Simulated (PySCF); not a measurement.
**InCl (SMILES [Cl][In]): PBE/STO-3G**

Aim: the vertical ionisation energy of InCl at PBE/STO-3G, from 2 runs. The job is set up through a Python script.

The results are computed with PySCF 2.14.0.

8 further runs of the same task are left out: 8 set aside as unsound or not needed.

### 1 The structure to begin with

InCl: 2 atoms, total charge 0, spin state singlet. SMILES: `[Cl][In]`. Geometry: a GFN2-xTB relaxation, a rough one for these elements and not checked as a minimum.

Bond lengths: Cl1–In2 2.386 Å.

### 2 The energy at PBE/STO-3G

input.xyz reads:

```xyz
2

Cl     0.000000     0.000000     0.000000
In     0.000000     0.000000     2.385660
```

input.py reads:

```python
from pyscf import gto, dft

molecule = gto.Mole()
molecule.atom = 'input.xyz'
molecule.verbose = 4
molecule.max_memory = 1860
molecule.basis = 'sto-3g'
molecule.build()

calc0 = dft.RKS(molecule, xc='pbe')
calc0.conv_tol = 1e-10
calc0.grids.level = 5
calc0.kernel()
if not calc0.converged:
    calc0 = calc0.newton().run(calc0.mo_coeff, calc0.mo_occ)

e_tot = calc0.e_tot
print('E(%s) = %.9f' % ('PBE', e_tot))
```

Started as:

```
OMP_NUM_THREADS=1 python input.py
```

Log:

```text
PySCF version 2.14.0

[INPUT] num. atoms = 2
[INPUT] num. electrons = 66
[INPUT] charge = 0
[INPUT] spin (= nelec alpha-beta = 2S) = 0
[INPUT] symmetry False subgroup None
[INPUT] Mole.unit = angstrom
[INPUT] Symbol           X                Y                Z      unit          X                Y                Z       unit  Magmom
[INPUT]  1 Cl     0.000000000000   0.000000000000   0.000000000000 AA    0.000000000000   0.000000000000   0.000000000000 Bohr   0.0
[INPUT]  2 In     0.000000000000   0.000000000000   2.385660000000 AA    0.000000000000   0.000000000000   4.508244026330 Bohr   0.0

nuclear repulsion = 184.772606614673
number of shells = 16
number of NR pGTOs = 108
number of NR cGTOs = 36
basis = sto-3g
ecp = {}

******** <class 'pyscf.dft.rks.RKS'> ********
method = RKS
initial guess = minao
damping factor = 0
level_shift factor = 0
DIIS = <class 'pyscf.scf.diis.CDIIS'>
diis_start_cycle = 1
diis_space = 8
diis_damp = 0
SCF conv_tol = 1e-10
SCF conv_tol_grad = None
SCF max_cycles = 50
direct_scf = True
direct_scf_tol = 1e-13
XC library pyscf.dft.libxc version 7.0.0
    S. Lehtola, C. Steigemann, M. J.T. Oliveira, and M. A.L. Marques.,  SoftwareX 7, 1–5 (2018)
XC functionals = pbe
    J. P. Perdew, K. Burke, and M. Ernzerhof.,  Phys. Rev. Lett. 77, 3865 (1996)
    J. P. Perdew, K. Burke, and M. Ernzerhof.,  Phys. Rev. Lett. 78, 1396 (1997)
    J. P. Perdew, K. Burke, and M. Ernzerhof.,  Phys. Rev. Lett. 77, 3865 (1996)
    J. P. Perdew, K. Burke, and M. Ernzerhof.,  Phys. Rev. Lett. 78, 1396 (1997)
radial grids:
    Treutler-Ahlrichs [JCP 102, 346 (1995); DOI:10.1063/1.469408] (M4) radial grids

becke partition: Becke, JCP 88, 2547 (1988); DOI:10.1063/1.454033
pruning grids: <function nwchem_prune>
grids dens level: 5
symmetrized grids: False
atomic radii adjust function: <function treutler_atomic_radii_adjust>
small_rho_cutoff = 0
Set gradient conv threshold to 1e-05
Initial guess from minao.
tot grids = 90376
init E= -6124.22406632082
  HOMO = -0.535229654670759  LUMO = -0.383921690139685  gap/eV = 4.11730
cycle= 1 E= -6139.25549186704  delta_E=  -15  |g|= 0.243  |ddm|=  1.6
  HOMO = -0.0558229165287289  LUMO = 0.0407969555148846  gap/eV = 2.62916
cycle= 2 E= -6139.27034393824  delta_E= -0.0149  |g|= 0.0521  |ddm|= 0.651
  HOMO = -0.0749150185340487  LUMO = 0.0408262861361197  gap/eV = 3.14948
cycle= 3 E= -6139.2709479155  delta_E= -0.000604  |g|= 0.0436  |ddm|= 0.331
  HOMO = -0.079186837478724  LUMO = 0.0374539188739944  gap/eV = 3.17396
cycle= 4 E= -6139.27249558949  delta_E= -0.00155  |g|= 0.00383  |ddm|= 0.15
  HOMO = -0.0774911318685229  LUMO = 0.0380687921178954  gap/eV = 3.14455
cycle= 5 E= -6139.27250540066  delta_E= -9.81e-06  |g|= 0.000268  |ddm|= 0.0135
  HOMO = -0.077389720789042  LUMO = 0.0380876752770101  gap/eV = 3.14230
cycle= 6 E= -6139.27250545033  delta_E= -4.97e-08  |g|= 4.35e-05  |ddm|= 0.000956
  HOMO = -0.0773755097811847  LUMO = 0.0380952836522834  gap/eV = 3.14212
cycle= 7 E= -6139.27250545179  delta_E= -1.45e-09  |g|= 3.34e-06  |ddm|= 0.000133
  HOMO = -0.0773751749806897  LUMO = 0.0380955473716351  gap/eV = 3.14212
cycle= 8 E= -6139.2725054518  delta_E= -1e-11  |g|= 6.71e-08  |ddm|= 9.67e-06
  HOMO = -0.0773751625324236  LUMO = 0.0380955600748365  gap/eV = 3.14212
Extra cycle  E= -6139.27250545179  delta_E= 2.73e-12  |g|= 9.93e-08  |ddm|= 4.98e-07
converged SCF energy = -6139.27250545179
E(PBE) = -6139.272505452
```

Run time: 2.8 s. Hardware: 1 thread of Arm Neoverse V1, shared host; peak memory 0.24 GiB.

### 3 The doublet cation at the same level

input.xyz: that of step 2 with these lines changed.

```diff
@@ -1,3 +1,3 @@
 2
-
+ClIn
 Cl     0.000000     0.000000     0.000000
```

run.py reads:

```python
from pyscf import gto, dft

mol = gto.M(
    atom='input.xyz',
    basis='sto-3g',
    charge=1,
    max_memory=1860,
    verbose=3,
    spin=1,
)

calc0 = dft.UKS(mol, xc='pbe')
calc0.grids.level = 5
calc0.conv_tol = 1e-10
calc0.kernel()
if not calc0.converged:
    calc0 = calc0.newton().run(calc0.mo_coeff, calc0.mo_occ)

e_tot = calc0.e_tot
print('E = %.10f Eh' % e_tot)
```

Started as:

```
OMP_NUM_THREADS=1 python run.py
```

Log:

```text
WARN: HOMO -0.535229654670765 >= LUMO -0.535229654670761

converged SCF energy = -6139.04161234948  <S^2> = 0.75219314  2S+1 = 2.0021919
E = -6139.0416123495 Eh
```

Run time: 4.5 s. Hardware: 1 thread of Arm Neoverse V1, shared host; peak memory 0.24 GiB.

### 4 Summary of results

At PBE/STO-3G:

| quantity | value |
| --- | --- |
| singlet InCl: total energy | -6139.27251 Eh |
| singlet InCl: dipole moment | 2.79 D |
| singlet InCl: HOMO energy | -2.11 eV |
| singlet InCl: LUMO energy | 1.04 eV |
| singlet InCl: HOMO–LUMO gap | 3.14 eV |
| doublet cation: total energy | -6139.04161 Eh |
| doublet cation: HOMO energy (highest over α and β) | -11.07 eV |
| doublet cation: LUMO energy (lowest over α and β) | -9.95 eV |
| doublet cation: ⟨S²⟩ | 0.752 |
| vertical ionisation energy (to the doublet cation) | 6.283 eV |

In words: The vertical ionisation energy comes to 6.28 eV (606 kJ/mol). The negative HOMO energy of the first species, 2.11 eV, lies 4.18 eV below that difference. In a minimal basis such a difference can be off by several eV, whatever the method. Relativity is left out (singlet InCl) although the molecule holds a heavy atom. Relativity is left out (doublet cation) although the molecule holds a heavy atom.
